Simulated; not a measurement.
# MoH+ (triplet): one geometry, many settings at distance Mo1–H2 = 1.819 Å

What do other methods and options give for MoH+ (triplet) at this geometry, and how long do they take?

The runs use an electronic-structure code, Gaussian basis; the settings change from run to run.

30 further runs of the same task are left out: 15 for a known fault of the program, 9 that didn't finish, 6 set aside as unsound or not needed.

### Step 1. The geometry

The geometry derives from a PBE0/def2-TZVP stationary point (not a proven minimum). One bond is set to the value named and the two fragments are kept rigid. No spin-orbit coupling is included. Elements past krypton take def2 core potentials.

2 atoms, charge 1, spin multiplicity 3.

Atoms are counted from 1 here; the program's logs count them from 0.

Bond lengths: Mo1–H2 1.819 Å.

Geometry (Å):

| atom | x (Å) | y (Å) | z (Å) |
| --- | --- | --- | --- |
| Mo1 | 0.0000 | 0.0000 | 0.0000 |
| H2 | 0.0000 | 0.0000 | 1.8190 |

### Step 2. MRCISD+Q(6,6)/def2-mTZVP

Input file in.yaml:

```yaml
crystal:
  periodic: [false, false, false]
  atoms:
    - {symbol: Mo, position_ang: [0.000000, 0.000000, 0.000000]}
    - {symbol: H, position_ang: [0.000000, 0.000000, 1.819000]}
basis:
  gaussian: {orbitals: def2-mTZVP}
total_charge: 1
magnetization: {spin_polarized: false, initial_magnetization: 2}
correlation: {method: fic_mrcisd_q, electrons: outside_noble_gas, active_space: {window: {electrons: 6, orbitals: 6}, states: [{multiplicity: 3, weights: [1, 1]}, {multiplicity: 5, weights: [1]}]}}
```

Run with:

```
$ dft run in.yaml --threads 1 --pin off --events-out ev --progress --plain --max-ram 2393MiB
```

Standard output (excerpt; [...] marks lines left out):

```text
Functional definition: HF
  name "HF"
  cite "Fock, Z. Phys. 61, 126 (1930) doi:10.1007/BF01340294"
  parent pbe
[...]
698 factors; integrals over basis functions are off by at most 1.3e-7 eV
[...]
mean field -1843.62959007 eV, -67.7521377779 hartree, gradient 1.4e-6 eV, S^2 2.000000; 25 other end points of the search recorded, 0 dependent functions left out
reference -1843.62959007 eV, -67.7521377779 hartree; 8, 6 occupied and 28, 30 virtual orbitals, 698 factors
state -1844.77058588 eV, -67.7940686006 hartree
state -1844.77058588 eV, -67.7940686006 hartree
contracted CI cycle   1: correlation 0.00000000 eV, 0.0000000000 hartree, residual 6.66e0 eV
contracted CI cycle   2: correlation -0.75408661 eV, -0.0277121719 hartree, residual 1.38e0 eV
contracted CI cycle   3: correlation -0.79607986 eV, -0.0292553954 hartree, residual 4.67e-1 eV
contracted CI cycle   4: correlation -0.80171104 eV, -0.0294623374 hartree, residual 1.40e-1 eV
contracted CI cycle   5: correlation -0.80256267 eV, -0.0294936339 hartree, residual 7.75e-2 eV
contracted CI cycle   6: correlation -0.80276642 eV, -0.0295011216 hartree, residual 3.82e-2 eV
contracted CI cycle   7: correlation -0.80281394 eV, -0.0295028681 hartree, residual 1.69e-2 eV
contracted CI cycle   8: correlation -0.80282097 eV, -0.0295031266 hartree, residual 5.92e-3 eV
contracted CI cycle   9: correlation -0.80282188 eV, -0.0295031598 hartree, residual 2.39e-3 eV
[...]
contracted CI cycle   6: correlation -0.80276642 eV, -0.0295011216 hartree, residual 3.82e-2 eV
contracted CI cycle   7: correlation -0.80281394 eV, -0.0295028681 hartree, residual 1.69e-2 eV
contracted CI cycle   8: correlation -0.80282097 eV, -0.0295031266 hartree, residual 5.92e-3 eV
contracted CI cycle   9: correlation -0.80282188 eV, -0.0295031598 hartree, residual 2.39e-3 eV
contracted CI cycle  10: correlation -0.80282200 eV, -0.0295031645 hartree, residual 8.84e-4 eV
state -1844.77058588 eV, -67.7940686006 hartree; corrected -1845.59319230 eV, -67.8242988291 hartree
state -1844.77058588 eV, -67.7940686006 hartree; corrected -1845.59319230 eV, -67.8242988291 hartree
state -1846.82192077 eV, -67.8694537676 hartree
contracted CI cycle   1: correlation 0.00000000 eV, 0.0000000000 hartree, residual 6.31e0 eV
contracted CI cycle   2: correlation -0.67901465 eV, -0.0249533280 hartree, residual 1.24e0 eV
contracted CI cycle   3: correlation -0.71617766 eV, -0.0263190435 hartree, residual 4.60e-1 eV
contracted CI cycle   4: correlation -0.72141928 eV, -0.0265116695 hartree, residual 1.28e-1 eV
contracted CI cycle   5: correlation -0.72200285 eV, -0.0265331152 hartree, residual 5.34e-2 eV
contracted CI cycle   6: correlation -0.72207946 eV, -0.0265359308 hartree, residual 1.90e-2 eV
contracted CI cycle   7: correlation -0.72209030 eV, -0.0265363292 hartree, residual 8.03e-3 eV
contracted CI cycle   8: correlation -0.72209197 eV, -0.0265363904 hartree, residual 2.73e-3 eV
contracted CI cycle   9: correlation -0.72209217 eV, -0.0265363977 hartree, residual 1.08e-3 eV
state -1846.82192077 eV, -67.8694537676 hartree; corrected -1847.55975272 eV, -67.8965685914 hartree
Total energy: -1846.24871244 eV, -67.8483887499 hartree
```

Wall time 6.5 s (1 thread of Arm Neoverse V1, shared host).

From the report: 112 determinants; active occupations (of the averaged states) 1.91, 1.00, 1.00, 1.00, 1.00, 0.09.

### Step 3. CCSD(T)/def2-SVP

Input file in.yaml:

```yaml
crystal:
  periodic: [false, false, false]
  atoms:
    - {symbol: Mo, position_ang: [0.000000, 0.000000, 0.000000]}
    - {symbol: H, position_ang: [0.000000, 0.000000, 1.819000]}
basis:
  gaussian: {orbitals: def2-SVP}
total_charge: 1
magnetization: {spin_polarized: true, initial_magnetization: 2}
hamiltonian: {xc: {name: PBE}}
correlation: {method: ccsd_t, electrons: outside_noble_gas}
```

Same command.

Standard output (excerpt; [...] marks lines left out):

```text
Functional definition: PBE
  name "PBE"
  cite "Perdew, Burke & Ernzerhof, Phys. Rev. Lett. 77, 3865 (1996) doi:10.1103/PhysRevLett.77.3865"
  parent pbe
[...]
380 factors; integrals over basis functions are off by at most 1.7e-3 eV
[...]
mean field -1860.05824505 eV, -68.3558797128 hartree, gradient 2.3e-10 eV, S^2 3.011445; 16 other end points of the search recorded, 0 dependent functions left out
4 core orbitals not correlated: weight in the atoms' cores, before any rotation towards them, 1.000 or more for the frozen orbitals, at most 0.000 for the correlated occupied ones
reference -1843.73413056 eV, -67.7559795702 hartree; 4, 2 occupied and 28, 30 virtual orbitals, 380 factors
second order -2.18331609 eV of doubles, -0.20077247 eV of singles
cycle   1  -2.56299147 eV  change   -1.8e-1 eV  update   5.5e-2
[...]
cycle  24  -3.63517327 eV  change   -3.6e-7 eV  update   1.1e-6
perturbative correction -0.78592235 eV, -0.0288821138 hartree
WARN: the results are in doubt because among natural orbitals the method converges to other amplitudes
Total energy: -1848.15522619 eV, -67.9184518377 hartree
In doubt: among natural orbitals the method converges to other amplitudes
```

Wall time 23 s (1 thread of Arm Neoverse V1, shared host).

From the report: ⟨S²⟩ of the determinant 3.011 (pure triplet: 2.00); correlation -4.4211 eV; T1 0.024; largest double amplitude 0.59. The determinant is far from a pure spin state, so its energy mixes those of several spin states (harmless only where they are near-degenerate, as at dissociation). The orbitals are Kohn-Sham ones, so correlation energy and T1 don't compare with those on Hartree-Fock orbitals. Mind the lines of doubt at the end of the log.

### Step 4. CCSD(T)/def2-SVP

in.yaml: that of step 3 with these lines changed.

```diff
@@ -8,4 +8,4 @@
 total_charge: 1
-magnetization: {spin_polarized: true, initial_magnetization: 2}
-hamiltonian: {xc: {name: PBE}}
+magnetization: {spin_polarized: false, initial_magnetization: 2}
+hamiltonian: {xc: {name: r2SCAN}}
 correlation: {method: ccsd_t, electrons: outside_noble_gas}
```

The command is unchanged.

Standard output (excerpt; [...] marks lines left out):

```text
Functional definition: r2SCAN
  name "r2SCAN"
  cite "Furness, Kaplan, Ning, Perdew & Sun, J. Phys. Chem. Lett. 11, 8208 (2020) doi:10.1021/acs.jpclett.0c02405"
  cite "Furness, Kaplan, Ning, Perdew & Sun, J. Phys. Chem. Lett. 11, 9248 (2020) doi:10.1021/acs.jpclett.0c03077"
  parent r2scan
[...]
380 factors; integrals over basis functions are off by at most 1.7e-3 eV
[...]
mean field -1859.65774079 eV, -68.3411614526 hartree, gradient 1.3e-8 eV, S^2 2.000000; 18 other end points of the search recorded, 0 dependent functions left out
[...]
unrestricted determinant -1844.24436816 eV, -67.7747304562 hartree, S^2 3.0623
4 core orbitals not correlated: weight in the atoms' cores, before any rotation towards them, 1.000 or more for the frozen orbitals, at most 0.000 for the correlated occupied ones
reference -1842.92628525 eV, -67.7262918025 hartree; 4, 2 occupied and 28, 30 virtual orbitals, 380 factors
second order -2.29516997 eV of doubles, -0.15953103 eV of singles
cycle   1  -2.64883624 eV  change   -2.0e-1 eV  update   5.7e-2
[...]
cycle  43  -2.89913470 eV  change    2.3e-6 eV  update   6.3e-6
perturbative correction -0.12608950 eV, -0.0046337037 hartree
Total energy: -1845.95150945 eV, -67.8374667413 hartree
```

It took 54 s on 1 thread of Arm Neoverse V1, shared host.

From the report: correlation -3.0252 eV; T1 0.030; largest double amplitude 0.11. The orbitals are Kohn-Sham ones, so correlation energy and T1 don't compare with those on Hartree-Fock orbitals.

### Step 5. The runs in one table

Where basis and cores are those of an earlier FCI/def2-SVP run (-1846.1116 eV), and the state is the same kind, the miss against it is given. † marks a result that the program doubts.

```csv
level,correlated,functions,energy (eV),from FCI (meV),time
"MRCISD+Q(6,6)/def2-mTZVP (mean of several states)",outside noble gas,36,-1846.2487,,6.5 s
CCSD(T)/def2-SVP (on PBE orbitals) †,outside noble gas,36,-1848.1552,-2043.7,23 s
CCSD(T)/def2-SVP (on r2SCAN orbitals),outside noble gas,36,-1845.9515,160.0,54 s
```

### Step 6. Results

| quantity | value |
| --- | --- |
| runs | 3 |
| quickest | MRCISD+Q(6,6)/def2-mTZVP (mean of several states), 6.5 s |
| slowest | CCSD(T)/def2-SVP (on r2SCAN orbitals), 54 s |

Total energies in different bases, with other cores or another treatment of relativity can't be set against each other. CCSD(T)/def2-SVP (on r2SCAN orbitals) took 8 times as long as MRCISD+Q(6,6)/def2-mTZVP (mean of several states); the jobs differ in more than the method. Among the correlated runs with a miss given, it spans -2044 to +160 meV. Cores frozen from Kohn-Sham orbitals shift the total energy.
